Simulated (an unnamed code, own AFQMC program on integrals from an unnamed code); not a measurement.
# GaBr+ (quartet): AFQMC on the coupled-cluster ladder at distance Ga1–Br2 = 3.132 Å, cc-pVDZ, part 2 of 2

unnamed code, Gaussian basis, and an in-house AFQMC program on its integrals; all values are calculated; cc-pVDZ, frozen cores. The steps go on from the part before.

### Step 9. CCSDT(Q) on UHF

in.yaml reads:

```yaml
crystal:
  periodic: [false, false, false]
  atoms:
    - {symbol: Ga, position_ang: [0.000000, 0.000000, 0.000000]}
    - {symbol: Br, position_ang: [0.000000, 0.000000, 3.132000]}
basis:
  gaussian: {orbitals: cc-pVDZ}
total_charge: 1
magnetization: {spin_polarized: true, initial_magnetization: 3}
correlation: {method: ccsdt_q, electrons: outside_noble_gas}
```

Run with:

```bash
> dft run in.yaml --threads 1 --pin off --events-out ev --progress --plain --max-ram 1382MiB
```

Standard output, shortened:

```text
Functional definition: HF
  name "HF"
  cite "Fock, Z. Phys. 61, 126 (1930) doi:10.1007/BF01340294"
  parent pbe
[...]
1022 factors; integrals over basis functions are off by at most 1.6e-7 eV
[...]
mean field -122321.20013666 eV, -4495.2211927347 hartree, gradient 1.3e-7 eV, S^2 3.762794; 26 other end points of the search recorded, 0 dependent functions left out
determinant -122321.20013666 eV, -4495.2211927347 hartree, with singles and doubles -122324.50317586 eV, -4495.3425771867 hartree
determinant -122321.14747083 eV, -4495.2192573014 hartree, with singles and doubles -122324.45062197 eV, -4495.3406458669 hartree
determinant -122320.43626573 eV, -4495.1931209960 hartree, with singles and doubles -122323.87827551 eV, -4495.3196125222 hartree
determinant -122320.24324565 eV, -4495.1860276387 hartree, with singles and doubles -122323.35977302 eV, -4495.3005579073 hartree
[...]
determinant -122317.89396782 eV, -4495.0996932710 hartree, with singles and doubles -122321.77123549 eV, -4495.2421802297 hartree
determinant -122321.20013666 eV, -4495.2211927347 hartree, with singles and doubles -122324.50561438 eV, -4495.3426668005 hartree
determinant -122321.14747083 eV, -4495.2192573014 hartree, with singles and doubles -122324.45290222 eV, -4495.3407296643 hartree
28 core orbitals not correlated: weight in the atoms' cores, before any rotation towards them, 1.000 or more for the frozen orbitals, at most 0.000 for the correlated occupied ones
reference -122321.20013666 eV, -4495.2211927347 hartree; 6, 3 occupied and 20, 23 virtual orbitals, 1022 factors
second order -2.77338731 eV of doubles, -0.00000000 eV of singles
cycle   1  -3.13481977 eV  change   -3.6e-1 eV  update   5.8e-2
[...]
cycle  59  -3.39562088 eV  change   -6.2e-7 eV  update   3.4e-7
perturbative correction -0.01123910 eV, -0.0004130293 hartree
Total energy: -122324.60699663 eV, -4495.3463925296 hartree
```

Wall time 89 s (1 thread of Intel Xeon Platinum 8259CL at 2.50GHz (Skylake/Cascade Lake), shared host).

From the report: ⟨S²⟩ of the determinant 3.763 (pure quartet: 3.75); correlation -3.4069 eV; T1 0.038; largest double amplitude 0.27.

### Step 10. Phaseless AFQMC, CISD trial on UHF

It reads the integrals that the CCSD(T) run on this determinant wrote.

Run with:

```bash
> afqmc ham --method phaseless --trial cisd --walkers 70 --populations 1 --least-time 40 --time-step 0.005 --steps-per-block 50 --equilibration-blocks 28 --max-blocks 300 --target-error 0.00036 --factor-cut 1e-05 --start spin_pure --seed 6755 --release-times 0.24,0.51,0.99,1.62,2.4 --release-step 0.03 --release-every 4 --taylor-order 6
```

Standard output:

```text
orbitals 26  electrons 6 3  factors 170 of 636
reference energy -4495.22119131 Eh
CCSD correlation -0.12147392 Eh in 16 cycles, weight of the determinant in the CISD state 0.9124
energy of the start -4495.342585 Eh
 block  time / (1/Eh)  mean weight  energy / Eh
     1     0.250  1.0002  -4495.341732
     2     0.500  1.0012  -4495.341901
     3     0.750  1.0002  -4495.342400
     4     1.000  0.9986  -4495.343062
     5     1.250  1.0002  -4495.344515
     6     1.500  1.0004  -4495.344604
     7     1.750  1.0006  -4495.346222
     8     2.000  1.0006  -4495.347174
     9     2.250  0.9996  -4495.344969
    10     2.500  1.0007  -4495.345437
    13     3.250  1.0019  -4495.347575
    17     4.250  1.0000  -4495.346061
    21     5.250  0.9995  -4495.345398
    25     6.250  1.0007  -4495.344383
    29     7.250  0.9987  -4495.345815
    33     8.250  1.0016  -4495.343847
    37     9.250  1.0016  -4495.344426
    41    10.250  1.0016  -4495.346547
    45    11.250  0.9989  -4495.344646
    49    12.250  0.9998  -4495.345286
    53    13.250  1.0000  -4495.345648
    57    14.250  0.9987  -4495.346229
    61    15.250  0.9991  -4495.348230
    65    16.250  1.0006  -4495.347238
    69    17.250  0.9997  -4495.346562
    73    18.250  1.0012  -4495.342520
    77    19.250  1.0009  -4495.347039
    81    20.250  1.0013  -4495.345808
    85    21.250  1.0003  -4495.349713
    89    22.250  1.0005  -4495.347611
    93    23.250  0.9986  -4495.346915
    97    24.250  0.9990  -4495.345415
   101    25.250  1.0008  -4495.346739
   105    26.250  0.9980  -4495.344863
   109    27.250  0.9987  -4495.344756
   113    28.250  1.0022  -4495.344520
   117    29.250  1.0002  -4495.344002
   121    30.250  1.0005  -4495.343654
   125    31.250  1.0013  -4495.348296
   129    32.250  0.9999  -4495.344794
   133    33.250  1.0005  -4495.346446
   137    34.250  1.0019  -4495.344144
   141    35.250  1.0011  -4495.341603
   145    36.250  1.0017  -4495.349012
   149    37.250  1.0002  -4495.345423
   153    38.250  1.0008  -4495.345854
   157    39.250  0.9996  -4495.346551
   161    40.250  1.0000  -4495.346777
   165    41.250  1.0007  -4495.344004
   169    42.250  0.9992  -4495.347679
   173    43.250  1.0014  -4495.347995
   177    44.250  0.9982  -4495.343115
   181    45.250  0.9998  -4495.341939
   185    46.250  0.9974  -4495.346595
blocks merged  error / Eh  count
     1  0.000135  160
     2  0.000157  80
     4  0.000191  40
     8  0.000169  20
    16  0.000186  10
released: time / (1/Eh)  energy / Eh  error  mean overlap
  0.24  -4495.345461  0.000238  0.9992
  0.51  -4495.345549  0.000186  1.0059
  0.99  -4495.345455  0.000257  1.0117
  1.62  -4495.345309  0.000374  1.0429
  2.40  -4495.346265  0.000444  1.0349
energy -4495.345329 +/- 0.000191 Eh
```

Hardware: 1 thread of Intel Xeon Platinum 8259CL at 2.50GHz (Skylake/Cascade Lake), shared host.

Energy -122324.5781 ± 0.0052 eV. Caveats: constraint bias not in the error.

### Step 11. Phaseless AFQMC, single-determinant trial on UHF

It reads the integrals that the CCSD(T) run on this determinant wrote.

Run with:

```bash
> afqmc ham --method phaseless --trial hf --walkers 140 --populations 1 --least-time 40 --time-step 0.005 --steps-per-block 20 --equilibration-blocks 112 --max-blocks 600 --target-error 0.00108 --factor-cut 1e-05 --start spin_pure --seed 8349 --taylor-order 6
```

Standard output:

```text
orbitals 26  electrons 6 3  factors 170 of 636
reference energy -4495.22119131 Eh
CCSD correlation -0.12147392 Eh in 16 cycles, weight of the determinant in the CISD state 0.9124
energy of the start -4495.221307 Eh
 block  time / (1/Eh)  mean weight  energy / Eh
     1     0.100  1.0002  -4495.243689
     2     0.200  1.0002  -4495.266677
     3     0.300  1.0018  -4495.280207
     4     0.400  1.0024  -4495.293839
     5     0.500  1.0000  -4495.301534
     6     0.600  1.0000  -4495.302155
     7     0.700  1.0014  -4495.315011
     8     0.800  1.0003  -4495.317455
     9     0.900  1.0000  -4495.319646
    10     1.000  1.0005  -4495.323820
    18     1.800  1.0009  -4495.330187
    35     3.500  1.0007  -4495.332043
    52     5.200  1.0004  -4495.343575
    69     6.900  0.9997  -4495.342093
    86     8.600  1.0007  -4495.342281
   103    10.300  1.0001  -4495.362114
   120    12.000  1.0003  -4495.346466
   137    13.700  0.9999  -4495.355227
   154    15.400  0.9995  -4495.363610
   171    17.100  0.9991  -4495.337831
   188    18.800  1.0009  -4495.356325
   205    20.500  0.9981  -4495.352125
   222    22.200  1.0000  -4495.341201
   239    23.900  0.9983  -4495.344464
   256    25.600  1.0015  -4495.370535
   273    27.300  1.0001  -4495.355778
   290    29.000  0.9990  -4495.363027
   307    30.700  1.0011  -4495.342894
   324    32.400  0.9984  -4495.345533
   341    34.100  0.9987  -4495.358727
   358    35.800  1.0006  -4495.346047
   375    37.500  1.0011  -4495.346771
   392    39.200  1.0005  -4495.342347
   409    40.900  0.9988  -4495.366750
   426    42.600  1.0018  -4495.357292
   443    44.300  0.9982  -4495.353594
   460    46.000  0.9980  -4495.356730
   477    47.700  0.9996  -4495.349921
   494    49.400  1.0004  -4495.342525
   511    51.100  0.9995  -4495.350433
   528    52.800  0.9984  -4495.353362
   545    54.500  0.9995  -4495.347369
   562    56.200  1.0001  -4495.336748
   579    57.900  1.0008  -4495.342577
   596    59.600  1.0009  -4495.331478
   613    61.300  1.0006  -4495.352016
   630    63.000  1.0024  -4495.341254
   647    64.700  1.0003  -4495.348776
   664    66.400  1.0005  -4495.347258
   681    68.100  0.9995  -4495.353066
   698    69.800  0.9992  -4495.353962
blocks merged  error / Eh  count
     1  0.000408  600
     2  0.000551  300
     4  0.000723  150
     8  0.000918  75
    16  0.001201  37
    32  0.001446  18
    64  0.001480  9
energy -4495.350408 +/- 0.001446 Eh
```

Hardware: 1 thread of Intel Xeon Platinum 8259CL at 2.50GHz (Skylake/Cascade Lake), shared host.

Energy -122324.7163 ± 0.0394 eV. Caveats: constraint bias not in the error.

### Step 12. Free-projection AFQMC, CISD trial on UHF

It reads the integrals that the CCSD(T) run on this determinant wrote.

Run with:

```bash
> afqmc ham --method free --trial cisd --walkers 70 --time-step 0.03 --max-blocks 80 --target-error 0.00036 --factor-cut 1e-05 --seed 4047 --times 0,0.3,0.6,1.2,1.8,2.4,3.6,4.8,6 --taylor-order 8
```

Standard output:

```text
orbitals 26  electrons 6 3  factors 170 of 636
reference energy -4495.22119131 Eh
CCSD correlation -0.12147392 Eh in 16 cycles, weight of the determinant in the CISD state 0.9124
repeat  energy at the last time / Eh  error
    10  -4495.346926  0.000897
    20  -4495.345728  0.000598
    30  -4495.346013  0.000476
    40  -4495.345939  0.000401
    50  -4495.345784  0.000339
time / (1/Eh)  energy / Eh  error  mean overlap
  0.00  -4495.342666  0.000088  1.0960
  0.30  -4495.344134  0.000101  1.0949
  0.60  -4495.344779  0.000092  1.0996
  1.20  -4495.345395  0.000117  1.1002
  1.80  -4495.345576  0.000136  1.1045
  2.40  -4495.345939  0.000173  1.0960
  3.60  -4495.345440  0.000211  1.1170
  4.80  -4495.345914  0.000269  1.0986
  6.00  -4495.345740  0.000333  1.0973
energy -4495.345740 +/- 0.000333 Eh
```

Energy -122324.5892 ± 0.0091 eV. Caveats: remainder of the start not in the error.

### Step 13. Free-projection AFQMC, CISD trial on UHF (settings varied)

It reads the integrals that the CCSD(T) run on this determinant wrote.

Run with:

```bash
> afqmc ham --method free --trial cisd --walkers 50 --time-step 0.01 --max-blocks 120 --target-error 0.00072 --factor-cut 1e-05 --seed 5525 --times 0.0,0.5,1.0,2.0,3.0,4.0 --taylor-order 10
```

Standard output:

```text
orbitals 26  electrons 6 3  factors 170 of 636
reference energy -4495.22119131 Eh
CCSD correlation -0.12147392 Eh in 16 cycles, weight of the determinant in the CISD state 0.9124
repeat  energy at the last time / Eh  error
    10  -4495.345930  0.000650
    20  -4495.345868  0.000403
    30  -4495.346221  0.000351
time / (1/Eh)  energy / Eh  error  mean overlap
  0.00  -4495.342633  0.000111  1.0954
  0.50  -4495.344543  0.000136  1.1020
  1.00  -4495.344969  0.000166  1.1164
  2.00  -4495.345778  0.000169  1.0890
  3.00  -4495.346165  0.000264  1.0766
  4.00  -4495.346192  0.000346  1.0652
energy -4495.346192 +/- 0.000346 Eh
```

Hardware: 1 thread of Intel Xeon Platinum 8259CL at 2.50GHz (Skylake/Cascade Lake), shared host.

Energy -122324.6016 ± 0.0094 eV. Caveats: remainder of the start not in the error.

### Step 14. All levels side by side

On the UHF determinant, counted from CCSDT(Q) (a yardstick, not exact):

| level | energy (eV) | from CCSDT(Q) (meV) | statistical error (meV) |
| --- | --- | --- | --- |
| HF | -122321.2001 | +3406.9 |  |
| MP2 | -122323.9735 | +633.5 |  |
| CCSD | -122324.5056 | +101.4 |  |
| CCSD(T) | -122324.5701 | +36.9 |  |
| CCSDT(Q) | -122324.6070 | 0.0 |  |
| Phaseless AFQMC, CISD trial, step 0.005, 70 walkers | -122324.5781 | +28.9 | 5.2 |
| Phaseless AFQMC, single-determinant trial, step 0.005, 140 walkers | -122324.7163 | -109.3 | 39.4 |
| Free-projection AFQMC, CISD trial, step 0.03, 70 walkers | -122324.5892 | +17.8 | 9.1 |
| Free-projection AFQMC, CISD trial, step 0.01, 50 walkers | -122324.6016 | +5.4 | 9.4 |

The functionals' totals stand on their own zeros and serve differences with other points: PBE -122391.523 eV; r2SCAN -122409.084 eV; PBE0 -122394.973 eV; B3LYP -122412.083 eV; wB97M-V -122403.177 eV; B2PLYP -122387.067 eV.

### Step 15. Results

What follows sums up all 2 parts.

| quantity | value |
| --- | --- |
| CCSD(T) on UHF from CCSDT(Q) | +36.9 meV |
| Phaseless AFQMC, CISD trial on UHF from CCSDT(Q) | +28.9 ± 5.2 meV |
| Phaseless AFQMC, single-determinant trial on UHF from CCSDT(Q) | -109.3 ± 39.4 meV |
| Free-projection AFQMC, CISD trial on UHF from CCSDT(Q) | +17.8 ± 9.1 meV |

In words: On UHF the phaseless walk with the CISD trial lies +28.9 meV from CCSDT(Q), 6 times its error bar. A single-determinant trial moves the result by -138.2 meV. Free projection has no constraint; at the last time it gives +17.8 ± 9.1 meV, and from a start that isn't spin pure other spins can mix in. Error bars are statistical and leave out the constraint, the time step and what remains of the start.
